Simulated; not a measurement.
# TiSi2: response to strain

Aim: deform TiSi2 (zz strain of -3 %) and compute stress, forces and field gradients with LAPW, PAW and all-electron datasets made for the crystal.

Program: an electronic-structure code. Level of theory: DFT PBEsol, scalar-relativistic. These are calculated values, not measurements.

## 1. The structure to begin with

The structure is orthorhombic, space group Fddd (No. 70). Conventional cell: a = 4.773 Å, b = 8.236 Å, c = 8.523 Å, α = 90.00°, β = 90.00°, γ = 90.00°. Around Ti (site symmetry 222) lie 10 Si at 2.54 to 2.75 Å. Si (site symmetry 2) is surrounded by 5 Ti at 2.54 to 2.75 Å and 5 Si at 2.54 to 2.75 Å.

Coordinates:

```cif
data_structure
_symmetry_space_group_name_H-M 'Fddd:1'
_symmetry_Int_Tables_number 70
_cell_length_a 4.7730
_cell_length_b 8.2360
_cell_length_c 8.5230
_cell_angle_alpha 90.000
_cell_angle_beta 90.000
_cell_angle_gamma 90.000
_cell_volume 335.04
loop_
_atom_site_label
_atom_site_type_symbol
_atom_site_symmetry_multiplicity
_atom_site_Wyckoff_symbol
_atom_site_fract_x
_atom_site_fract_y
_atom_site_fract_z
_atom_site_occupancy
Ti1 Ti 8 b 0.75000 0.25000 0.25000 1
Si1 Si 16 f 0.75000 0.58300 0.25000 1
```

The file gives the conventional cell by its symmetry; the runs use the cell typed in the input.

Atoms are numbered in the order of the input: Ti1, Ti2, Si3, Si4, Si5, Si6.

## 2. After the deformation

Space group Fddd before, Fddd after.

## 3. All-electron LAPW

Contents of input.yaml:

```yaml
crystal:
  lattice:
    - [0.0, 4.118, 4.133655]
    - [2.3865, 0.0, 4.133655]
    - [2.3865, 4.118, 0.0]
  atoms:
    - { symbol: Ti, position: [0.75, 0.75, 0.75] }
    - { symbol: Ti, position: [0.5, 0.5, 0.5] }
    - { symbol: Si, position: [0.083, 0.417, 0.083] }
    - { symbol: Si, position: [0.417, 0.083, 0.417] }
    - { symbol: Si, position: [0.167, 0.833, 0.167] }
    - { symbol: Si, position: [0.833, 0.167, 0.833] }
kpoints:
  mp_grid: { grid: [8, 8, 8] }
  band_path:
    path:
      - [0.0, 0.0, 0.0]
      - [0.5, 0.0, 0.5]
      - [1.0, 0.5, 0.5]
      - [0.5, 0.5, 0.0]
      - [0.0, 0.0, 0.0]
      - [0.0, 0.4172921023, 0.4172921023]
      - [1.0, 0.5827078977, 0.5827078977]
      - [1.0, 0.5, 0.5]
      - [0.5, 0.0, 0.5]
    npoints: 5
scf:
  occupations: { method: fermi_dirac, width: 0.08 }
hamiltonian:
  xc: pbesol
  pseudopotentials: { kind: all_electron, lapw: { basis_error: 0.0005 } }
output:
  forces: true
  stress: true
  eigenvalues: true
```

Run with:

```
$ dft run input.yaml --threads 2 --pin off --max-ram 8192MiB --backend cpu --events-out ev --progress --plain --runs-dir out
```

The log of the run, shortened:

```text
LAPW: plane waves up to 8.480 Å⁻¹, error target 5.0e-4 eV per atom; small_component_spin mean_spin; Si in spheres of 1.129 Å, 12 of its electrons in bands, Dirac shells []; Ti in spheres of 1.353 Å, 12 of its electrons in bands, Dirac shells []
[...]
Pseudopotentials: kind: all_electron
Pseudopotential: Ti, LAPW, valence charge 12, Koelling and Harmon's equation, gaussian nucleus
Pseudopotential: Si, LAPW, valence charge 12, Koelling and Harmon's equation, gaussian nucleus
Functional definition: PBEsol
[...]
Crystal: 6 atoms, lattice volume = 81.248 Å³
Basis set: ecut = 273.9635238817238 eV, 815 PW (Γ), FFT grids on a1−a2, a2, a3, exchange–correlation at level 2
Bands: 44, of which v1, the nominal top of the filled ones, is band 36 counted from 1 (35 counted from 0)
Symmetry: 8 space group operations
Space group: Fddd (ITA 70), of the structure as read, at distance tolerance 4.3e-5 Å
k-points: 95 of 512
[...]
SCF iter   1: F=—  HF=-77931.487806 eV  |F-HF|=—  |Δ(HF+E_count)|=         —  Δρ=3.01e-2  dr2=9.31e-1  ethr=1.29e-3  ⟨swp⟩=2.0  Hψ=28519  notcnv=0
[...]
the basis was enlarged: its passes take 778.7 KiB over the memory plan, 2 of 2 planned eigensolver slots
[...]
SCF iter   9: F=-77930.953950 eV  HF=-77930.953950 eV  |F-HF|=6.34e-9  |Δ(HF+E_count)|=   3.03e-8  Δρ=1.90e-6  dr2=3.82e-9  ethr=8.60e-11  ⟨swp⟩=2.5  Hψ=11849  notcnv=0
[...]
NSCF: frozen V_eff on 41 k-points
SCF converged after 9 iterations
Free energy (F): -77930.953950 eV
[...]
E sigma→0 (E₀):  -77930.932720 eV
Entropy (-TS):   -0.042460 eV (-7.077 meV/atom)
Fermi energy:    14.382448 eV
[...]
--- Forces (eV/Å), atoms counted from 1 ---
  atom   1  Ti     0.00000000     0.00000000     0.00000000
  atom   2  Ti    -0.00000000     0.00000000     0.00000000
  atom   3  Si     0.00000000     0.13707389     0.00000000
  atom   4  Si     0.00000000    -0.13707389     0.00000000
  atom   5  Si     0.00000000    -0.13707389    -0.00000000
  atom   6  Si     0.00000000     0.13707389    -0.00000000
[...]
--- Stress (GPa, compression-positive) ---
        1.512910       0.000000       0.000000
        0.000000      -1.426024       0.000000
        0.000000       0.000000      12.470248
  P = ⅓ Tr σ = 4.1857 GPa (41.857 kbar)
--- Band table (eV; the first three rows and the last of 95) ---
[...]
```

Wall time 65 s (2 threads of Arm Neoverse V1, shared host); peak memory 0.89 GiB.

Read from it: pressure 4.19 GPa; no gap; largest force 0.137 eV/Å.

## 4. PAW with frozen cores

Contents of input.yaml:

```yaml
crystal:
  lattice:
    - [0.0, 4.118, 4.133655]
    - [2.3865, 0.0, 4.133655]
    - [2.3865, 4.118, 0.0]
  atoms:
    - { symbol: Ti, position: [0.75, 0.75, 0.75] }
    - { symbol: Ti, position: [0.5, 0.5, 0.5] }
    - { symbol: Si, position: [0.083, 0.417, 0.083] }
    - { symbol: Si, position: [0.417, 0.083, 0.417] }
    - { symbol: Si, position: [0.167, 0.833, 0.167] }
    - { symbol: Si, position: [0.833, 0.167, 0.833] }
kpoints:
  mp_grid: { grid: [8, 8, 8] }
scf:
  occupations: { method: fermi_dirac, width: 0.08 }
hamiltonian:
  xc: pbesol
  pseudopotentials: { kind: paw }
output:
  forces: true
  stress: true
  eigenvalues: true
  efg: { contact_densities: true }
  write_density: true
  write_potential: true
  elf: true
  volumetric_format: npy
```

Run with:

```
$ dft run input.yaml --threads 2 --pin off --max-ram 8192MiB --backend cpu --events-out ev --progress --plain --runs-dir out
```

The log of the run:

```text
Engine: dft
Pseudopotentials: kind: paw
Pseudopotential: Ti, paw, valence charge 12, recommended cutoff 420 eV (normal)
Pseudopotential: Si, paw, valence charge 4, recommended cutoff 420 eV (normal)
[... 1 set-up line as earlier in the session ...]
  exchange = pbesol_x
  correlation = pbesol_c
Crystal: 6 atoms, lattice volume = 81.248 Å³
Basis set: ecut = 420 eV, 1559 PW (Γ), exchange–correlation on 80×64×64 points (8 copies of the dense FFT grid, shifted against one another)
Bands: 26, of which v1, the nominal top of the filled ones, is band 20 counted from 1 (19 counted from 0)
[... 2 set-up lines as earlier in the session ...]
k-points: 95 of 512
Non-local potential: Ti, projectors of the file, l = 0: 3, l = 1: 2, l = 2: 3, l = 3: 1
Non-local potential: Si, projectors of the file, l = 0: 2, l = 1: 2, l = 2: 2
PAW form: soft (Blöchl's): semilocal exchange-correlation on the pseudo side does not see the compensation charge
PAW frozen core: Ti, regenerated for the run's functional, and the local potential with it (the file was generated under x = pbe(κ = 0.804, μ = 0.2195149727645171), c = pbe(β = 0.06672455060314922))
PAW frozen core: Si, regenerated for the run's functional, and the local potential with it (the file was generated under x = pbe(κ = 0.804, μ = 0.2195149727645171), c = pbe(β = 0.06672455060314922))
PAW one-centre angular grid: Ti, 590 points (default); XC on 64 Gauss nodes
PAW one-centre angular grid: Si, 110 points (default); XC on 64 Gauss nodes
Initial density: superposition of atomic densities (neutral atoms: chi_scale 0, normalization atom), corrected by the library's trained network
Initial wavefunctions: pseudopotential atomic-orbital guess
Functional: x = pbesol(κ = 0.804, μ = 0.12345679012345678), c = pbesol(β = 0.046)
SCF iter   1: F=—  HF=-7437.728169 eV  |F-HF|=—  |Δ(HF+E_count)|=         —  Δρ=4.17e-3  dr2=1.88e-2  ethr=1.77e-3  ⟨swp⟩=6.2  Hψ=12404  notcnv=0  defer=4
preconditioner: auto → Kerker (q_TF=auto, 2.424 Å⁻¹)  [metal: Δε(μ)=0.006 eV  Ē_g=6.561 eV  σ=0.080 eV  W_gap=0.02  n_scr=16 (ndim 8)  ℏωp=20.2 eV  f_vac=0.000  D(μ)=2.05/eV (n_scr^D=12)]
SCF iter   2: F=—  HF=-7437.724954 eV  |F-HF|=—  |Δ(HF+E_count)|=   3.22e-3  Δρ=2.47e-3  dr2=6.58e-3  ethr=4.71e-5  ⟨swp⟩=1.1  Hψ=3239  notcnv=0
SCF iter   3: F=—  HF=-7437.723375 eV  |F-HF|=—  |Δ(HF+E_count)|=   1.58e-3  Δρ=2.26e-4  dr2=4.74e-5  ethr=1.65e-5  ⟨swp⟩=2.1  Hψ=3490  notcnv=0
SCF iter   4: F=—  HF=-7437.723368 eV  |F-HF|=—  |Δ(HF+E_count)|=   6.93e-6  Δρ=9.32e-5  dr2=8.14e-6  ethr=1.19e-7  ⟨swp⟩=2.0  Hψ=3991  notcnv=0
SCF iter   5: F=—  HF=-7437.723366 eV  |F-HF|=—  |Δ(HF+E_count)|=   1.58e-6  Δρ=2.36e-5  dr2=3.03e-7  ethr=2.04e-8  ⟨swp⟩=2.7  Hψ=4189  notcnv=0
SCF iter   6: F=-7437.723366 eV  HF=-7437.723366 eV  |F-HF|=9.96e-9  |Δ(HF+E_count)|=   2.15e-8  Δρ=4.06e-6  dr2=1.47e-8  ethr=2.50e-10  ⟨swp⟩=8.6  Hψ=14832  notcnv=0
SCF 1 converged in 6 iterations: F = -7437.723366 eV  dr2 = 1.47e-8
SCF converged after 6 iterations
Free energy (F): -7437.723366 eV
Harris-Foulkes:  -7437.723366 eV  (|F-HF|=9.96e-9)
Internal energy: -7437.680894 eV  (E = F + TS)
E sigma→0 (E₀):  -7437.702130 eV
Entropy (-TS):   -0.042473 eV (-7.079 meV/atom)
Fermi energy:    12.986920 eV
--- Per-component energies (eV) ---
  E_band       = -195.541202
  E_kinetic    = 725.007030
  E_local      = -2003.279023  (includes V_loc(G=0)·N_el)
  E_nonlocal   = 120.923392
  E_hartree    = 879.070278
  E_xc         = -422.716111
  E_vxc        = -444.256753  (∫ρ·V_xc dr)
  E_paw        = -4041.253607  (= ΣΔE_a)
  E_vpaw       = -352.071516  (= ΣTr[D̂ρ^β])
  E_aug_tail   = 0.000209  (compensation charges beyond the density's cutoff)
  E_ewald      = -2695.838073
  E_core_change = 0.405011  (= ΣΔE_core)
  E_smearing   = -0.042473  (= −TS)
  E_closure    = 0.000000  (closes the sum)
  Σ components = -7437.723366   (vs F -7437.723366, Δ=0.00e0)
--- Forces (eV/Å), atoms counted from 1 ---
  atom   1  Ti     0.00000000     0.00000000     0.00000000
  atom   2  Ti     0.00000000     0.00000000     0.00000000
  atom   3  Si     0.00000000     0.13710411     0.00000000
  atom   4  Si     0.00000000    -0.13710411     0.00000000
  atom   5  Si     0.00000000    -0.13710411     0.00000000
  atom   6  Si     0.00000000     0.13710411    -0.00000000
  max |Σ_I F_I| component: 2.78e-17 eV/Å
--- Stress (GPa, compression-positive) ---
        1.506388       0.000000       0.000000
        0.000000      -1.430486       0.000000
        0.000000       0.000000      12.499398
  P = ⅓ Tr σ = 4.1918 GPa (41.918 kbar)
--- PAW observables at the nuclei: V_zz in 10²¹ V/m², potentials from the cell's mean, atoms counted from 1 ---
  atom   1  Ti V_zz =    -2.299974   η = 0.6977   by run symmetry: allowed
            electrostatic potential = -2532.349171 V   contact ρ = 56636.086080 e/Å³
  atom   2  Ti V_zz =    -2.299974   η = 0.6977   by run symmetry: allowed
            electrostatic potential = -2532.349171 V   contact ρ = 56636.086080 e/Å³
  atom   3  Si V_zz =    -3.945534   η = 0.1075   by run symmetry: allowed
            electrostatic potential = -1365.243710 V   contact ρ = 12763.380307 e/Å³
  atom   4  Si V_zz =    -3.945534   η = 0.1075   by run symmetry: allowed
            electrostatic potential = -1365.243710 V   contact ρ = 12763.380307 e/Å³
  atom   5  Si V_zz =    -3.945534   η = 0.1075   by run symmetry: allowed
            electrostatic potential = -1365.243710 V   contact ρ = 12763.380307 e/Å³
  atom   6  Si V_zz =    -3.945534   η = 0.1075   by run symmetry: allowed
            electrostatic potential = -1365.243710 V   contact ρ = 12763.380307 e/Å³
--- Band table (eV; the first three rows and the last of 95) ---
  k-point 0: bands = ["-42.8535", "-42.8181", "-19.3674", "-19.3663", "-19.2870", "-19.2686", "-19.2286", "-19.2226", "0.2526", "6.2914", "7.1232", "7.5918", "8.1043", "9.1161", "9.1268", "10.6201", "10.8135", "10.9133", "11.1643", "11.3858", "12.0308", "15.1810", "16.1702", "16.4666", "16.6726", "16.6885"]
  k-point 1: bands = ["-42.8525", "-42.8191", "-19.3690", "-19.3639", "-19.2903", "-19.2681", "-19.2292", "-19.2227", "0.4214", "6.0465", "6.5221", "7.4082", "8.3828", "9.1985", "9.5132", "10.3198", "10.7606", "10.9136", "11.4629", "11.7731", "12.0129", "15.0044", "16.1067", "16.1882", "16.4970", "16.6711"]
  k-point 2: bands = ["-42.8496", "-42.8217", "-19.3739", "-19.3568", "-19.3004", "-19.2655", "-19.2332", "-19.2203", "0.9120", "5.3868", "5.6002", "7.3713", "8.2024", "9.0191", "9.9449", "10.2611", "11.1776", "11.5132", "11.7370", "11.8952", "12.6468", "14.5346", "15.7723", "15.9008", "16.0853", "16.1592"]
  k-point 94: bands = ["-42.8356", "-42.8356", "-19.3418", "-19.3418", "-19.3014", "-19.3014", "-19.2351", "-19.2351", "2.3131", "2.3131", "7.9009", "7.9009", "7.9546", "7.9546", "10.0302", "10.0302", "11.2961", "11.2961", "11.9140", "11.9140", "14.0912", "14.0912", "16.3216", "16.3216", "16.5899", "16.5899"]
```

It took 10 s on 2 threads of Arm Neoverse V1, shared host; peak memory 0.5 GiB.

Read from it: pressure 4.19 GPa; no gap; largest force 0.137 eV/Å; Vzz Ti1 -2.30 (η = 0.70), Si3 -3.95 (η = 0.11) (10²¹ V/m²).

The fields are shown in the conventional cell of this run's space group, carried over from its grid by interpolation.

Density in a lattice plane of the grid's cell (edges 8.24 and 8.27 Å, at 0.000 of the third edge), which holds Ti and Si.

Ten even steps from '0' (0.04 e/Å³) to '9' (10.20 e/Å³):
```
000000000014641000000000
000000000000000000000000
000000000000000000000000
000000000000000000000000
000000000000000000000000
000000000000000000000000
000000000000000000000000
000000000000000000000000
641000000000000000000014
972000000000000000000027
641000000000000000000014
000000000000000000000000
000000000000000000000000
000000000000000000000000
000000000000000000000000
000000000000000000000000
000000000000000000000000
000000000000000000000000
000000000014641000000000
000000000027972000000000
```
Columns run along the first of these edges and rows up along the second, over one cell in 24 and 20 even steps from the bottom left corner. Atoms in the plane (fractional): Ti at (0.00, 0.50), Ti at (0.50, 0.00), Si at (0.17, 0.00), Si at (0.67, 0.50), Si at (0.33, 0.50), Si at (0.83, 0.00).

ELF in the same plane.

Values, 12 rows by 12 columns:
```
0.24 0.57 0.61 0.72 0.42 0.19 0.49 0.19 0.43 0.72 0.61 0.58
0.16 0.43 0.60 0.32 0.44 0.54 0.39 0.54 0.44 0.32 0.60 0.43
0.52 0.59 0.40 0.13 0.40 0.59 0.52 0.59 0.40 0.13 0.40 0.59
0.39 0.54 0.44 0.32 0.60 0.43 0.16 0.43 0.60 0.32 0.44 0.54
0.49 0.19 0.42 0.72 0.61 0.58 0.24 0.58 0.61 0.72 0.43 0.19
0.00 0.53 0.39 0.59 0.60 0.42 0.46 0.42 0.60 0.59 0.39 0.53
0.49 0.19 0.43 0.72 0.61 0.58 0.24 0.57 0.61 0.72 0.42 0.19
0.39 0.54 0.44 0.32 0.60 0.43 0.16 0.43 0.60 0.32 0.44 0.54
0.52 0.59 0.40 0.13 0.40 0.59 0.52 0.59 0.40 0.13 0.40 0.59
0.16 0.43 0.60 0.32 0.44 0.54 0.39 0.54 0.44 0.32 0.60 0.43
0.24 0.58 0.61 0.72 0.43 0.19 0.49 0.19 0.42 0.72 0.61 0.58
0.46 0.42 0.60 0.59 0.39 0.53 0.00 0.53 0.39 0.59 0.60 0.42
```
Columns run along the first of these edges and rows up along the second, over one cell in 12 and 12 even steps from the bottom left corner. Atoms in the plane (fractional): Ti at (0.00, 0.50), Ti at (0.50, 0.00), Si at (0.17, 0.00), Si at (0.67, 0.50), Si at (0.33, 0.50), Si at (0.83, 0.00).

Both are smooth fields of the valence electrons: close to the nuclei they are not physical.

The highest ELF values outside the cores: 0.78 on the Si–Si line, 1.0 Å from Si; 0.78 beside Si, off the lines to its neighbours, 1.0 Å from Si.

(Continued in part 2 of 2.)
